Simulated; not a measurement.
# ZrIr: stress in a strained cell, part 2 of 2

ZrIr is deformed so: equal xx and yy strain of +2 %. What stress and forces result, by LAPW, PAW and all-electron datasets made for the crystal?

DFT PBEsol; a database cell (COD). «Crystal datasets» are all-electron PAW datasets made for this crystal. Earlier steps stand in the parts before.

**5. Datasets made for this crystal**

The input, input.yaml:

```yaml
crystal:
  lattice:
    - [3.38436, 0.0, 0.0]
    - [0.0, 3.38436, 0.0]
    - [0.0, 0.0, 3.318]
  atoms:
    - { symbol: Zr, position: [0.5, 0.5, 0.5] }
    - { symbol: Ir, position: [0.0, 0.0, 0.0] }
kpoints:
  mp_grid: { grid: [10, 10, 10] }
scf:
  occupations: { method: fermi_dirac, width: 0.05 }
hamiltonian:
  xc: pbesol
  pseudopotentials: { kind: all_electron, datasets: crystal }
output:
  forces: true
  stress: true
  eigenvalues: true
  efg: { contact_densities: true }
```

Launch:

```sh
$ dft run input.yaml --threads 1 --pin off --max-ram 3072MiB --backend cpu --events-out ev --progress --plain --runs-dir out
```

Output:

```text
hamiltonian.pseudopotentials.datasets: crystal makes datasets for this crystal and solves the spheres of its atoms anew in each pass: cutoff 260.0 eV, the density's 1040.0 eV; for an error of 0.50 meV an atom under PBE, 1.0 meV for the cell; an energy difference from a run of another recipe may be off by several times the error for the cell, under r2SCAN by more, where some 0.1 meV an atom stays at smaller errors; Zr in spheres of 1.376 Å, 12 of its electrons in bands; Ir in spheres of 1.376 Å, 17 of its electrons in bands
band count auto-derived: 21 (N_el = 29.0; filled up to band 15; 19 by the electrons, moments and atoms)
Zr, Ir: output.efg is read without spin–orbit coupling, which moves field gradients at and beside such atoms by some per cent and up to a factor of two; PAW files take it under magnetization.noncollinear and magnetization.spin_orbit
Engine: dft
Pseudopotentials: kind: all_electron
Pseudopotential: Zr, paw, valence charge 12, recommended cutoff 260 eV (normal), Koelling and Harmon's equation, gaussian nucleus
Pseudopotential: Ir, paw, valence charge 17, recommended cutoff 260 eV (normal), Koelling and Harmon's equation, gaussian nucleus
Functional definition: PBEsol
  exchange = pbesol_x
  correlation = pbesol_c
Crystal: 2 atoms, lattice volume = 38.004 Å³
Basis set: ecut = 260 eV, 365 PW (Γ), exchange–correlation on 36×36×36 points (8 copies of the dense FFT grid, shifted against one another)
Bands: 21, of which v1, the nominal top of the filled ones, is band 15 counted from 1 (14 counted from 0)
Symmetry: 16 space group operations
Space group: P4/mmm (ITA 123), of the structure as read, at distance tolerance 3.4e-5 Å
k-points: 126 of 1000
Non-local potential: Zr, projectors of the file, l = 0: 2, l = 1: 2, l = 2: 2
Non-local potential: Ir, projectors of the file, l = 0: 2, l = 1: 2, l = 2: 2
PAW form: soft (Blöchl's): semilocal exchange-correlation on the pseudo side does not see the compensation charge
PAW one-centre angular grid: Zr, 590 points (default); XC on its mesh's 1891 points in the sphere
PAW one-centre angular grid: Ir, 590 points (default); XC on its mesh's 1817 points in the sphere
Initial density: superposition of atomic densities (neutral atoms: chi_scale 0, normalization atom)
Initial wavefunctions: pseudopotential atomic-orbital guess
Functional: x = pbesol(κ = 0.804, μ = 0.12345679012345678), c = pbesol(β = 0.046)
iter 1 solved again at ethr=2.41e-2 eV; its pass at ethr=1.00e-1 eV (dr2=6.98e0 eV) is discarded
SCF iter   1: F=—  HF=-582764.103391 eV  |F-HF|=—  |Δ(HF+E_count)|=         —  Δρ=1.19e-1  dr2=7.17e0  ethr=2.41e-2  ⟨swp⟩=2.0  Hψ=13808  notcnv=0
preconditioner: auto → none  [metal: Δε(μ)=0.003 eV  Ē_g=6.768 eV  σ=0.050 eV  W_gap=0.02  n_scr=6 (ndim 8)  ℏωp=21.7 eV  f_vac=0.000  D(μ)=3.00/eV (n_scr^D=30)  sad-step TF]
iter 2 solved again at ethr=1.98e-3 eV; its pass at ethr=2.41e-2 eV (dr2=5.75e-1 eV) is discarded
SCF iter   2: F=—  HF=-582763.199648 eV  |F-HF|=—  |Δ(HF+E_count)|=   9.04e-1  Δρ=3.47e-2  dr2=5.83e-1  ethr=1.98e-3  ⟨swp⟩=2.0  Hψ=10561  notcnv=0  defer=3
SCF iter   3: F=—  HF=-582762.981998 eV  |F-HF|=—  |Δ(HF+E_count)|=   2.18e-1  Δρ=7.11e-3  dr2=9.54e-3  ethr=1.98e-3  ⟨swp⟩=3.0  Hψ=7058  notcnv=0
SCF iter   4: F=—  HF=-582763.044195 eV  |F-HF|=—  |Δ(HF+E_count)|=   6.22e-2  Δρ=1.94e-2  dr2=2.44e-1  ethr=3.29e-5  ⟨swp⟩=3.3  Hψ=8132  notcnv=0
SCF iter   5: F=—  HF=-582763.034988 eV  |F-HF|=—  |Δ(HF+E_count)|=   9.21e-3  Δρ=2.71e-3  dr2=4.03e-3  ethr=3.29e-5  ⟨swp⟩=3.2  Hψ=6851  notcnv=0
SCF iter   6: F=—  HF=-582763.035306 eV  |F-HF|=—  |Δ(HF+E_count)|=   3.18e-4  Δρ=8.75e-4  dr2=2.31e-4  ethr=1.39e-5  ⟨swp⟩=2.5  Hψ=4659  notcnv=0
SCF iter   7: F=—  HF=-582763.035233 eV  |F-HF|=—  |Δ(HF+E_count)|=   7.30e-5  Δρ=1.28e-4  dr2=5.43e-6  ethr=7.96e-7  ⟨swp⟩=2.7  Hψ=6472  notcnv=0
SCF iter   8: F=—  HF=-582763.035215 eV  |F-HF|=—  |Δ(HF+E_count)|=   1.75e-5  Δρ=3.28e-5  dr2=4.65e-7  ethr=1.87e-8  ⟨swp⟩=3.0  Hψ=5110  notcnv=0
SCF iter   9: F=-582763.035215 eV  HF=-582763.035215 eV  |F-HF|=1.53e-8  |Δ(HF+E_count)|=   4.31e-8  Δρ=7.31e-6  dr2=2.46e-8  ethr=1.60e-9  ⟨swp⟩=2.1  Hψ=4581  notcnv=0
SCF 1 converged in 9 iterations: F = -582763.035222 eV  dr2 = 2.46e-8
  Residual-converged pass: ⟨swp⟩=3.2  Hψ=6292  notcnv=0  max |occ|·‖R‖ = 5.2e-6 eV (tolerance 5.3e-6 eV)  dr2=2.38e-8  dr2_onsite=1.63e-8  max |Δocc| = 6.9e-10
SCF converged after 9 iterations
Free energy (F): -582763.035222 eV
Harris-Foulkes:  -582763.035222 eV  (|F-HF|=1.53e-8)
Internal energy: -582763.017642 eV  (E = F + TS)
E sigma→0 (E₀):  -582763.026432 eV
Entropy (-TS):   -0.017579 eV (-8.790 meV/atom)
Past the cutoff: the bands carry plane waves up to 1.75 times it, of which those up to 1.5 times it add -0.000403 eV an atom, each by itself; the spheres take 0.000265 eV an atom off the energy for waves past 1.75 times it
By the cutoff:   a pressure is off by up to 0.007 GPa (1.2 times the spheres' own share and the shells' term, over an atom's volume, and 0.004 GPa: a bound that held against runs at twice the plane waves)
Past the cutoffs: a stress includes 0.0002 GPa for waves and charges beyond them, in addition to the slope of what the spheres take
In the spheres:  the bands' charges fall short by 3.4e-7 e at most (sound up to 1e-3)
Fermi energy:    21.420163 eV
--- Per-component energies (eV) ---
  The terms above E_closure are by the made datasets' own strengths, without shells solved beside the bands.
--- Forces (eV/Å), atoms counted from 1 ---
  atom   1  Zr    -0.00000000    -0.00000000    -0.00000000
  atom   2  Ir     0.00000000     0.00000000     0.00000000
  max |Σ_I F_I| component: 1.34e-29 eV/Å
--- Stress (GPa, compression-positive) ---
      -14.880885      -0.000000       0.000000
       -0.000000     -14.880885      -0.000000
        0.000000      -0.000000     -14.298268
  P = ⅓ Tr σ = -14.6867 GPa (-146.867 kbar)
--- PAW observables at the nuclei: V_zz in 10²¹ V/m², potentials from the cell's mean, atoms counted from 1 ---
  atom   1  Zr V_zz =    +0.374546   η = 0.0000   by run symmetry: allowed
            electrostatic potential = -5931.367972 V   contact ρ = 489785.943369 e/Å³
  atom   2  Ir V_zz =    -1.220198   η = 0.0000   by run symmetry: allowed
            electrostatic potential = -15785.477771 V   contact ρ = 11145842.918873 e/Å³
--- Band table (eV; the first three rows and the last of 126) ---
  k-point 0: bands = ["-70.6843", "-27.9441", "-27.5174", "-27.5159", "-27.5159", "-5.8297", "-5.8297", "-5.8018", "13.4635", "16.3826", "16.4043", "19.0818", "19.2226", "19.2226", "22.5489", "22.7895", "25.4384", "25.4384", "25.4519"]
  k-point 1: bands = ["-70.6842", "-27.9486", "-27.5155", "-27.5155", "-27.5138", "-5.8427", "-5.8276", "-5.8276", "13.6621", "16.4723", "16.5496", "19.1361", "19.1901", "19.1901", "22.5805", "22.6387", "24.7482", "24.7482", "25.3263"]
  k-point 2: bands = ["-70.6840", "-27.9602", "-27.5145", "-27.5145", "-27.5044", "-5.9481", "-5.8222", "-5.8222", "14.2307", "16.7326", "16.9334", "19.1139", "19.1139", "19.2867", "22.0224", "22.8051", "23.6433", "23.6433", "24.9944"]
  k-point 125: bands = ["-70.6818", "-27.8639", "-27.5555", "-27.5436", "-27.5436", "-6.1320", "-6.0899", "-6.0899", "18.0014", "18.0014", "18.0764", "19.0900", "19.0900", "19.1828", "20.7750", "20.8620", "23.9872", "25.6432", "25.7893"]
```

It took 17 s on 1 thread of Intel Xeon Platinum 8375C at 2.90GHz (Ice Lake), shared host; peak memory 0.62 GiB.

This run gives: pressure -14.69 GPa; no gap; Vzz Zr1 0.37 (η = 0.00), Ir2 -1.22 (η = 0.00) (10²¹ V/m²).

**6. Stress and forces compared**

Stress (GPa, compression positive):

```csv
method,xx,yy,zz,yz,xz,xy
LAPW,-14.88,-14.88,-14.30,0.00,0.00,0.00
PAW,-14.89,-14.89,-14.30,0.00,0.00,0.00
crystal datasets,-14.88,-14.88,-14.30,0.00,0.00,0.00
```

| method | pressure (GPa) | Vzz Zr1 (10²¹ V/m²) | Vzz Ir2 (10²¹ V/m²) | SCF cycles, all passes |
| --- | --- | --- | --- | --- |
| LAPW | -14.69 | – | – | 11 |
| PAW | -14.69 | 0.37 | -1.24 | 6 |
| crystal datasets | -14.69 | 0.37 | -1.22 | 9 |

**7. Summary of results**

This closing draws on all 2 parts.

| quantity | value |
| --- | --- |
| pressure | LAPW -14.69, PAW -14.69, crystal datasets -14.69 GPa |
| largest shear or deviatoric stress (LAPW) | 0.39 GPa |

The largest part of the stress beyond the pressure is 0.39 GPa in size, in the zz component; the atoms are carried along and not relaxed. No run of the undeformed cell stands beside it, so the pressure holds what the given cell had before the change. PAW: stress within 0.01 GPa of LAPW. Crystal datasets: stress within 0.01 GPa of LAPW. Spin-orbit coupling is left out, though the cell holds Ir; in elements this heavy it can shift bands and gaps by tenths of an eV.
